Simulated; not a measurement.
**AsH₂ (doublet): B2PLYP, RPA-PBE over a scan of the angle H2–As1–H3, cc-pVDZ**

How well do these functionals follow the top wave-function level for AsH₂ (doublet) over a scan of the angle H2–As1–H3?

The runs use an electronic-structure code, Gaussian basis; cc-pVDZ, all electrons in the functionals, frozen cores in the correlation of double hybrids and RPA.

Plan: B2PLYP, RPA-PBE, at 68.7°; 88.4°; 90.7°; 103.0°; 122.9°; 139.9°; 158.8°; 180.0°.

11 further runs of the same task are left out: 7 that didn't finish, 4 set aside as unsound or not needed.

## Step 1: What is computed

The geometry derives from a PBE0/def2-TZVP stationary point (not a proven minimum). One angle is set to the value named; bond lengths are kept. No spin-orbit coupling is included. The filled d shell of As may be among the frozen orbitals whatever the setting's name suggests; the logs give the count.

3 atoms, charge 0, spin multiplicity 2.

Atoms are counted from 1 here; the program's logs count them from 0.

Bond lengths: As1–H2 1.526 Å, As1–H3 1.526 Å. Angles: H2–As1–H3 90.7°.

No dispersion term is added.

The geometry shown and the zero of energy belong to the point 90.7°. The yardstick, FCI, and other wave-function levels (R restricted, U unrestricted, valence and pair active spaces) come from earlier runs.

## Step 2: B2PLYP, 68.7°

Input file in.yaml:

```yaml
crystal:
  periodic: [false, false, false]
  atoms:
    - {symbol: As, position_ang: [0.000000, -0.033018, 0.000000]}
    - {symbol: H, position_ang: [0.000000, 1.227125, -0.861215]}
    - {symbol: H, position_ang: [0.000000, 1.227117, 0.861226]}
basis:
  gaussian: {orbitals: cc-pVDZ}
magnetization: {spin_polarized: true, initial_magnetization: 1}
hamiltonian: {xc: {name: B2PLYP}}
correlation: {electrons: outside_noble_gas}
```

Run with:

```
> dft run in.yaml --threads 1 --pin off --events-out ev --progress --plain --max-ram 2393MiB
```

The program printed:

```text
Functional definition: B2PLYP
  name "B2PLYP"
  cite "Grimme, J. Chem. Phys. 124, 034108 (2006) doi:10.1063/1.2148954"
  cite "Becke, Phys. Rev. A 38, 3098 (1988) doi:10.1103/PhysRevA.38.3098"
  cite "Lee, Yang & Parr, Phys. Rev. B 37, 785 (1988) doi:10.1103/PhysRevB.37.785"
  parameter a = 0.53
  parameter c = 0.27
  exchange = (1 - a)*b88_x + a*exact_x
  correlation = (1 - c)*lyp_c + c*(mp2_os + mp2_ss)
417 factors; integrals over basis functions are off by at most 1.1e-3 eV
mean field evaluation 1: about -60859.0463 eV, gradient 3.5e0 eV
mean field evaluation 2: about -60859.0474 eV, gradient 3.5e0 eV
mean field evaluation 4: about -60859.1617 eV, gradient 4.6e-1 eV
mean field evaluation 8: about -60859.1641 eV, gradient 2.4e-2 eV
mean field evaluation 16: about -60859.1641 eV, gradient 3.2e-6 eV
mean field -60859.16412690 eV, -2236.5330298406 hartree, gradient 3.2e-6 eV, S^2 0.755883; 0 other end points of the search recorded, 0 dependent functions left out
14 core orbitals not correlated: weight in the atoms' cores, before any rotation towards them, 1.000 or more for the frozen orbitals, at most 0.000 for the correlated occupied ones
reference -60859.16422597 eV, -2236.5330334812 hartree; 4, 3 occupied and 19, 20 virtual orbitals, 417 factors
second order -3.47871273 eV of doubles, -0.00000000 eV of singles
Total energy: -60860.10347840 eV, -2236.5675503715 hartree
```

It took 1.6 s on 1 thread of Intel Xeon at 2.50GHz, shared host.

From the report: ⟨S²⟩ of the determinant 0.756 (pure doublet: 0.75).

## Step 3: B2PLYP, 88.4°

Input file in.yaml:

```yaml
crystal:
  periodic: [false, false, false]
  atoms:
    - {symbol: As, position_ang: [0.000000, -0.028671, 0.000000]}
    - {symbol: H, position_ang: [0.000000, 1.065571, -1.064089]}
    - {symbol: H, position_ang: [0.000000, 1.065557, 1.064103]}
basis:
  gaussian: {orbitals: cc-pVDZ}
magnetization: {spin_polarized: true, initial_magnetization: 1}
hamiltonian: {xc: {name: B2PLYP}}
correlation: {electrons: outside_noble_gas}
```

Launched as before.

The program printed (excerpt; [...] marks lines left out):

```text
Functional definition: B2PLYP
  name "B2PLYP"
  cite "Grimme, J. Chem. Phys. 124, 034108 (2006) doi:10.1063/1.2148954"
  cite "Becke, Phys. Rev. A 38, 3098 (1988) doi:10.1103/PhysRevA.38.3098"
  cite "Lee, Yang & Parr, Phys. Rev. B 37, 785 (1988) doi:10.1103/PhysRevB.37.785"
[...]
417 factors; integrals over basis functions are off by at most 7.1e-4 eV
[...]
mean field -60859.54316367 eV, -2236.5469591849 hartree, gradient 2.2e-6 eV, S^2 0.755369; 0 other end points of the search recorded, 0 dependent functions left out
14 core orbitals not correlated: weight in the atoms' cores, before any rotation towards them, 1.000 or more for the frozen orbitals, at most 0.000 for the correlated occupied ones
reference -60859.54326316 eV, -2236.5469628412 hartree; 4, 3 occupied and 19, 20 virtual orbitals, 417 factors
second order -3.35471984 eV of doubles, -0.00000000 eV of singles
Total energy: -60860.44903752 eV, -2236.5802494348 hartree
```

Run time: 2.1 s. Hardware: 1 thread of Intel Xeon at 2.50GHz, shared host.

From the report: ⟨S²⟩ of the determinant 0.755 (pure doublet: 0.75).

## Step 4: B2PLYP, 90.7°

Input file in.yaml:

```yaml
crystal:
  periodic: [false, false, false]
  atoms:
    - {symbol: As, position_ang: [0.000000, -0.028104, 0.000000]}
    - {symbol: H, position_ang: [0.000000, 1.044500, -1.085897]}
    - {symbol: H, position_ang: [0.000000, 1.044492, 1.085904]}
basis:
  gaussian: {orbitals: cc-pVDZ}
magnetization: {spin_polarized: true, initial_magnetization: 1}
hamiltonian: {xc: {name: B2PLYP}}
correlation: {electrons: outside_noble_gas}
```

Same command.

The program printed (excerpt; [...] marks lines left out):

```text
Functional definition: B2PLYP
  name "B2PLYP"
  cite "Grimme, J. Chem. Phys. 124, 034108 (2006) doi:10.1063/1.2148954"
  cite "Becke, Phys. Rev. A 38, 3098 (1988) doi:10.1103/PhysRevA.38.3098"
  cite "Lee, Yang & Parr, Phys. Rev. B 37, 785 (1988) doi:10.1103/PhysRevB.37.785"
[...]
417 factors; integrals over basis functions are off by at most 7.0e-4 eV
[...]
mean field -60859.54998896 eV, -2236.5472100098 hartree, gradient 2.1e-6 eV, S^2 0.755343; 0 other end points of the search recorded, 0 dependent functions left out
14 core orbitals not correlated: weight in the atoms' cores, before any rotation towards them, 1.000 or more for the frozen orbitals, at most 0.000 for the correlated occupied ones
reference -60859.55008854 eV, -2236.5472136691 hartree; 4, 3 occupied and 19, 20 virtual orbitals, 417 factors
second order -3.34759150 eV of doubles, -0.00000000 eV of singles
Total energy: -60860.45393824 eV, -2236.5804295332 hartree
```

Run time: 1.9 s. Hardware: 1 thread of Intel Xeon at 2.50GHz, shared host.

From the report: ⟨S²⟩ of the determinant 0.755 (pure doublet: 0.75).

## Step 5: B2PLYP, 103.0°

Input file in.yaml:

```yaml
crystal:
  periodic: [false, false, false]
  atoms:
    - {symbol: As, position_ang: [0.000000, -0.024896, 0.000000]}
    - {symbol: H, position_ang: [0.000000, 0.925266, -1.194505]}
    - {symbol: H, position_ang: [0.000000, 0.925255, 1.194514]}
basis:
  gaussian: {orbitals: cc-pVDZ}
magnetization: {spin_polarized: true, initial_magnetization: 1}
hamiltonian: {xc: {name: B2PLYP}}
correlation: {electrons: outside_noble_gas}
```

The command is unchanged.

The program printed (excerpt; [...] marks lines left out):

```text
Functional definition: B2PLYP
  name "B2PLYP"
  cite "Grimme, J. Chem. Phys. 124, 034108 (2006) doi:10.1063/1.2148954"
  cite "Becke, Phys. Rev. A 38, 3098 (1988) doi:10.1103/PhysRevA.38.3098"
  cite "Lee, Yang & Parr, Phys. Rev. B 37, 785 (1988) doi:10.1103/PhysRevB.37.785"
[...]
417 factors; integrals over basis functions are off by at most 6.6e-4 eV
[...]
mean field -60859.46023667 eV, -2236.5439116738 hartree, gradient 9.6e-6 eV, S^2 0.755294; 0 other end points of the search recorded, 0 dependent functions left out
14 core orbitals not correlated: weight in the atoms' cores, before any rotation towards them, 1.000 or more for the frozen orbitals, at most 0.000 for the correlated occupied ones
reference -60859.46033576 eV, -2236.5439153153 hartree; 4, 3 occupied and 19, 20 virtual orbitals, 417 factors
second order -3.32829305 eV of doubles, -0.00000000 eV of singles
Total energy: -60860.35897488 eV, -2236.5769396940 hartree
```

Run time: 1.6 s. Hardware: 1 thread of Intel Xeon at 2.50GHz, shared host.

From the report: ⟨S²⟩ of the determinant 0.755 (pure doublet: 0.75).

From 90.7°: +9.2 kJ/mol.

## Step 6: B2PLYP, 122.9°

Input file in.yaml:

```yaml
crystal:
  periodic: [false, false, false]
  atoms:
    - {symbol: As, position_ang: [0.000000, -0.019113, 0.000000]}
    - {symbol: H, position_ang: [0.000000, 0.710360, -1.340716]}
    - {symbol: H, position_ang: [0.000000, 0.710347, 1.340722]}
basis:
  gaussian: {orbitals: cc-pVDZ}
magnetization: {spin_polarized: true, initial_magnetization: 1}
hamiltonian: {xc: {name: B2PLYP}}
correlation: {electrons: outside_noble_gas}
```

Same command.

The program printed (excerpt; [...] marks lines left out):

```text
Functional definition: B2PLYP
  name "B2PLYP"
  cite "Grimme, J. Chem. Phys. 124, 034108 (2006) doi:10.1063/1.2148954"
  cite "Becke, Phys. Rev. A 38, 3098 (1988) doi:10.1103/PhysRevA.38.3098"
  cite "Lee, Yang & Parr, Phys. Rev. B 37, 785 (1988) doi:10.1103/PhysRevB.37.785"
[...]
417 factors; integrals over basis functions are off by at most 7.6e-4 eV
[...]
mean field -60858.89802943 eV, -2236.5232509388 hartree, gradient 9.1e-6 eV, S^2 0.755509; 0 other end points of the search recorded, 0 dependent functions left out
14 core orbitals not correlated: weight in the atoms' cores, before any rotation towards them, 1.000 or more for the frozen orbitals, at most 0.000 for the correlated occupied ones
reference -60858.89813196 eV, -2236.5232547069 hartree; 4, 3 occupied and 19, 20 virtual orbitals, 417 factors
second order -3.35516513 eV of doubles, -0.00000000 eV of singles
Total energy: -60859.80402655 eV, -2236.5565457189 hartree
```

Wall time 2 s (1 thread of Intel Xeon at 2.50GHz, shared host).

From the report: ⟨S²⟩ of the determinant 0.756 (pure doublet: 0.75).

From 90.7°: +62.7 kJ/mol.

## Step 7: B2PLYP, 139.9°

Input file in.yaml:

```yaml
crystal:
  periodic: [false, false, false]
  atoms:
    - {symbol: As, position_ang: [0.000000, -0.013711, 0.000000]}
    - {symbol: H, position_ang: [0.000000, 0.509579, -1.433812]}
    - {symbol: H, position_ang: [0.000000, 0.509566, 1.433817]}
basis:
  gaussian: {orbitals: cc-pVDZ}
magnetization: {spin_polarized: true, initial_magnetization: 1}
hamiltonian: {xc: {name: B2PLYP}}
correlation: {electrons: outside_noble_gas}
```

Same command.

The program printed (excerpt; [...] marks lines left out):

```text
Functional definition: B2PLYP
  name "B2PLYP"
  cite "Grimme, J. Chem. Phys. 124, 034108 (2006) doi:10.1063/1.2148954"
  cite "Becke, Phys. Rev. A 38, 3098 (1988) doi:10.1103/PhysRevA.38.3098"
  cite "Lee, Yang & Parr, Phys. Rev. B 37, 785 (1988) doi:10.1103/PhysRevB.37.785"
[...]
417 factors; integrals over basis functions are off by at most 8.3e-4 eV
[...]
mean field -60858.06305076 eV, -2236.4925660387 hartree, gradient 3.3e-6 eV, S^2 0.756120; 2 other end points of the search recorded, 0 dependent functions left out
14 core orbitals not correlated: weight in the atoms' cores, before any rotation towards them, 1.000 or more for the frozen orbitals, at most 0.000 for the correlated occupied ones
reference -60858.06315223 eV, -2236.4925697678 hartree; 4, 3 occupied and 19, 20 virtual orbitals, 417 factors
second order -3.42880167 eV of doubles, -0.00000000 eV of singles
Total energy: -60858.98892869 eV, -2236.5265914249 hartree
```

It took 2.4 s on 1 thread of Intel Xeon at 2.50GHz, shared host.

From the report: ⟨S²⟩ of the determinant 0.756 (pure doublet: 0.75).

From 90.7°: +141.4 kJ/mol.

## Step 8: B2PLYP, 158.8°

Input file in.yaml:

```yaml
crystal:
  periodic: [false, false, false]
  atoms:
    - {symbol: As, position_ang: [0.000000, -0.007357, 0.000000]}
    - {symbol: H, position_ang: [0.000000, 0.273419, -1.500272]}
    - {symbol: H, position_ang: [0.000000, 0.273405, 1.500274]}
basis:
  gaussian: {orbitals: cc-pVDZ}
magnetization: {spin_polarized: true, initial_magnetization: 1}
hamiltonian: {xc: {name: B2PLYP}}
correlation: {electrons: outside_noble_gas}
```

Launched as before.

The program printed (excerpt; [...] marks lines left out):

```text
Functional definition: B2PLYP
  name "B2PLYP"
  cite "Grimme, J. Chem. Phys. 124, 034108 (2006) doi:10.1063/1.2148954"
  cite "Becke, Phys. Rev. A 38, 3098 (1988) doi:10.1103/PhysRevA.38.3098"
  cite "Lee, Yang & Parr, Phys. Rev. B 37, 785 (1988) doi:10.1103/PhysRevB.37.785"
[...]
417 factors; integrals over basis functions are off by at most 7.9e-4 eV
[...]
mean field -60856.87294814 eV, -2236.4488305742 hartree, gradient 7.8e-6 eV, S^2 0.782954; 4 other end points of the search recorded, 0 dependent functions left out
14 core orbitals not correlated: weight in the atoms' cores, before any rotation towards them, 0.999 or more for the frozen orbitals, at most 0.000 for the correlated occupied ones
reference -60856.87305243 eV, -2236.4488344068 hartree; 4, 3 occupied and 19, 20 virtual orbitals, 417 factors
second order -3.53649097 eV of doubles, -0.00000000 eV of singles
Total energy: -60857.82790500 eV, -2236.4839245912 hartree
```

Run time: 3.3 s. Hardware: 1 thread of Intel Xeon at 2.50GHz, shared host.

From the report: ⟨S²⟩ of the determinant 0.783 (pure doublet: 0.75).

From 90.7°: +253.4 kJ/mol.

## Step 9: B2PLYP, 180.0°

Input file in.yaml:

```yaml
crystal:
  periodic: [false, false, false]
  atoms:
    - {symbol: As, position_ang: [0.000000, 0.000000, 0.000000]}
    - {symbol: H, position_ang: [0.000000, 0.000000, 1.526319]}
    - {symbol: H, position_ang: [0.000000, 0.000000, -1.526319]}
basis:
  gaussian: {orbitals: cc-pVDZ}
magnetization: {spin_polarized: true, initial_magnetization: 1}
hamiltonian: {xc: {name: B2PLYP}}
correlation: {electrons: outside_noble_gas}
```

Launched as before.

The program printed (excerpt; [...] marks lines left out):

```text
Functional definition: B2PLYP
  name "B2PLYP"
  cite "Grimme, J. Chem. Phys. 124, 034108 (2006) doi:10.1063/1.2148954"
  cite "Becke, Phys. Rev. A 38, 3098 (1988) doi:10.1103/PhysRevA.38.3098"
  cite "Lee, Yang & Parr, Phys. Rev. B 37, 785 (1988) doi:10.1103/PhysRevB.37.785"
[...]
417 factors; integrals over basis functions are off by at most 1.3e-3 eV
[...]
mean field -60856.03125306 eV, -2236.4178988504 hartree, gradient 4.9e-6 eV, S^2 1.226597; 7 other end points of the search recorded, 0 dependent functions left out
14 core orbitals not correlated: weight in the atoms' cores, before any rotation towards them, 0.999 or more for the frozen orbitals, at most 0.000 for the correlated occupied ones
reference -60856.03135880 eV, -2236.4179027362 hartree; 4, 3 occupied and 19, 20 virtual orbitals, 417 factors
second order -3.36173449 eV of doubles, -0.00000000 eV of singles
Total energy: -60856.93902711 eV, -2236.4512589315 hartree
```

Run time: 5.5 s. Hardware: 1 thread of Intel Xeon at 2.50GHz, shared host.

From the report: ⟨S²⟩ of the determinant 1.227 (pure doublet: 0.75).

From 90.7°: +339.1 kJ/mol.

## Step 10: RPA-PBE, 68.7°

Input file in.yaml:

```yaml
crystal:
  periodic: [false, false, false]
  atoms:
    - {symbol: As, position_ang: [0.000000, -0.033018, 0.000000]}
    - {symbol: H, position_ang: [0.000000, 1.227125, -0.861215]}
    - {symbol: H, position_ang: [0.000000, 1.227117, 0.861226]}
basis:
  gaussian: {orbitals: cc-pVDZ}
magnetization: {spin_polarized: true, initial_magnetization: 1}
hamiltonian: {xc: {name: PBE}}
correlation: {method: rpa, electrons: outside_noble_gas}
```

Launched as before.

The program printed:

```text
Functional definition: PBE
  name "PBE"
  cite "Perdew, Burke & Ernzerhof, Phys. Rev. Lett. 77, 3865 (1996) doi:10.1103/PhysRevLett.77.3865"
  parent pbe
  parameter kappa = 0.804
  parameter beta = 0.06672455060314922
  exchange = pbe_x(kappa = kappa, mu = beta*pi^2/3)
  correlation = pbe_c(beta = beta)
417 factors; integrals over basis functions are off by at most 1.1e-3 eV
mean field evaluation 1: about -60861.9093 eV, gradient 7.6e0 eV
mean field evaluation 2: about -60861.9086 eV, gradient 7.6e0 eV
mean field evaluation 4: about -60862.3592 eV, gradient 1.9e0 eV
mean field evaluation 8: about -60862.3890 eV, gradient 8.3e-3 eV
mean field -60862.38903229 eV, -2236.6515429277 hartree, gradient 4.2e-6 eV, S^2 0.753101; 0 other end points of the search recorded, 0 dependent functions left out
14 core orbitals not correlated: weight in the atoms' cores, before any rotation towards them, 0.999 or more for the frozen orbitals, at most 0.000 for the correlated occupied ones
reference -60825.02205043 eV, -2235.2783316727 hartree; 4, 3 occupied and 19, 20 virtual orbitals, 417 factors
Total energy: -60830.66088603 eV, -2235.4855550587 hartree
```

Wall time 1.7 s (1 thread of Intel Xeon at 2.50GHz, shared host).

From the report: ⟨S²⟩ of the determinant 0.753 (pure doublet: 0.75).

## Step 11: RPA-PBE, 88.4°

Input file in.yaml:

```yaml
crystal:
  periodic: [false, false, false]
  atoms:
    - {symbol: As, position_ang: [0.000000, -0.028671, 0.000000]}
    - {symbol: H, position_ang: [0.000000, 1.065571, -1.064089]}
    - {symbol: H, position_ang: [0.000000, 1.065557, 1.064103]}
basis:
  gaussian: {orbitals: cc-pVDZ}
magnetization: {spin_polarized: true, initial_magnetization: 1}
hamiltonian: {xc: {name: PBE}}
correlation: {method: rpa, electrons: outside_noble_gas}
```

Same command.

The program printed:

```text
Functional definition: PBE
  name "PBE"
  cite "Perdew, Burke & Ernzerhof, Phys. Rev. Lett. 77, 3865 (1996) doi:10.1103/PhysRevLett.77.3865"
  parent pbe
  parameter kappa = 0.804
  parameter beta = 0.06672455060314922
  exchange = pbe_x(kappa = kappa, mu = beta*pi^2/3)
  correlation = pbe_c(beta = beta)
417 factors; integrals over basis functions are off by at most 7.1e-4 eV
mean field evaluation 1: about -60862.3509 eV, gradient 6.4e0 eV
mean field evaluation 2: about -60862.3482 eV, gradient 6.4e0 eV
mean field evaluation 4: about -60862.6713 eV, gradient 1.2e0 eV
mean field evaluation 8: about -60862.6848 eV, gradient 5.3e-3 eV
mean field -60862.68478510 eV, -2236.6624116428 hartree, gradient 1.9e-6 eV, S^2 0.752828; 0 other end points of the search recorded, 0 dependent functions left out
14 core orbitals not correlated: weight in the atoms' cores, before any rotation towards them, 0.999 or more for the frozen orbitals, at most 0.000 for the correlated occupied ones
reference -60825.46284797 eV, -2235.2945306835 hartree; 4, 3 occupied and 19, 20 virtual orbitals, 417 factors
Total energy: -60831.00734889 eV, -2235.4982873341 hartree
```

It took 1.5 s on 1 thread of Intel Xeon at 2.50GHz, shared host.

From the report: ⟨S²⟩ of the determinant 0.753 (pure doublet: 0.75).

## Step 12: RPA-PBE, 90.7°

Input file in.yaml:

```yaml
crystal:
  periodic: [false, false, false]
  atoms:
    - {symbol: As, position_ang: [0.000000, -0.028104, 0.000000]}
    - {symbol: H, position_ang: [0.000000, 1.044500, -1.085897]}
    - {symbol: H, position_ang: [0.000000, 1.044492, 1.085904]}
basis:
  gaussian: {orbitals: cc-pVDZ}
magnetization: {spin_polarized: true, initial_magnetization: 1}
hamiltonian: {xc: {name: PBE}}
correlation: {method: rpa, electrons: outside_noble_gas}
```

Same command.

The program printed:

```text
Functional definition: PBE
  name "PBE"
  cite "Perdew, Burke & Ernzerhof, Phys. Rev. Lett. 77, 3865 (1996) doi:10.1103/PhysRevLett.77.3865"
  parent pbe
  parameter kappa = 0.804
  parameter beta = 0.06672455060314922
  exchange = pbe_x(kappa = kappa, mu = beta*pi^2/3)
  correlation = pbe_c(beta = beta)
417 factors; integrals over basis functions are off by at most 7.0e-4 eV
mean field evaluation 1: about -60862.3659 eV, gradient 6.2e0 eV
mean field evaluation 2: about -60862.3632 eV, gradient 6.2e0 eV
mean field evaluation 4: about -60862.6745 eV, gradient 1.2e0 eV
mean field evaluation 8: about -60862.6865 eV, gradient 5.1e-3 eV
mean field -60862.68653273 eV, -2236.6624758671 hartree, gradient 2.1e-6 eV, S^2 0.752809; 0 other end points of the search recorded, 0 dependent functions left out
14 core orbitals not correlated: weight in the atoms' cores, before any rotation towards them, 0.999 or more for the frozen orbitals, at most 0.000 for the correlated occupied ones
reference -60825.47374472 eV, -2235.2949311317 hartree; 4, 3 occupied and 19, 20 virtual orbitals, 417 factors
Total energy: -60831.01231461 eV, -2235.4984698208 hartree
```

It took 1.7 s on 1 thread of Intel Xeon at 2.50GHz, shared host.

From the report: ⟨S²⟩ of the determinant 0.753 (pure doublet: 0.75).

## Step 13: RPA-PBE, 103.0°

Input file in.yaml:

```yaml
crystal:
  periodic: [false, false, false]
  atoms:
    - {symbol: As, position_ang: [0.000000, -0.024896, 0.000000]}
    - {symbol: H, position_ang: [0.000000, 0.925266, -1.194505]}
    - {symbol: H, position_ang: [0.000000, 0.925255, 1.194514]}
basis:
  gaussian: {orbitals: cc-pVDZ}
magnetization: {spin_polarized: true, initial_magnetization: 1}
hamiltonian: {xc: {name: PBE}}
correlation: {method: rpa, electrons: outside_noble_gas}
```

The command is unchanged.

The program printed:

```text
Functional definition: PBE
  name "PBE"
  cite "Perdew, Burke & Ernzerhof, Phys. Rev. Lett. 77, 3865 (1996) doi:10.1103/PhysRevLett.77.3865"
  parent pbe
  parameter kappa = 0.804
  parameter beta = 0.06672455060314922
  exchange = pbe_x(kappa = kappa, mu = beta*pi^2/3)
  correlation = pbe_c(beta = beta)
417 factors; integrals over basis functions are off by at most 6.6e-4 eV
mean field evaluation 1: about -60862.3146 eV, gradient 5.7e0 eV
mean field evaluation 2: about -60862.3128 eV, gradient 5.7e0 eV
mean field evaluation 4: about -60862.5796 eV, gradient 7.6e-1 eV
mean field evaluation 8: about -60862.5845 eV, gradient 5.5e-3 eV
mean field -60862.58454951 eV, -2236.6587280529 hartree, gradient 2.4e-6 eV, S^2 0.752767; 0 other end points of the search recorded, 0 dependent functions left out
14 core orbitals not correlated: weight in the atoms' cores, before any rotation towards them, 0.999 or more for the frozen orbitals, at most 0.000 for the correlated occupied ones
reference -60825.39459504 eV, -2235.2920224344 hartree; 4, 3 occupied and 19, 20 virtual orbitals, 417 factors
Total energy: -60830.91786687 eV, -2235.4949989305 hartree
```

Wall time 1.7 s (1 thread of Intel Xeon at 2.50GHz, shared host).

From the report: ⟨S²⟩ of the determinant 0.753 (pure doublet: 0.75).

From 90.7°: +9.1 kJ/mol.

(Continued in part 2 of 2.)
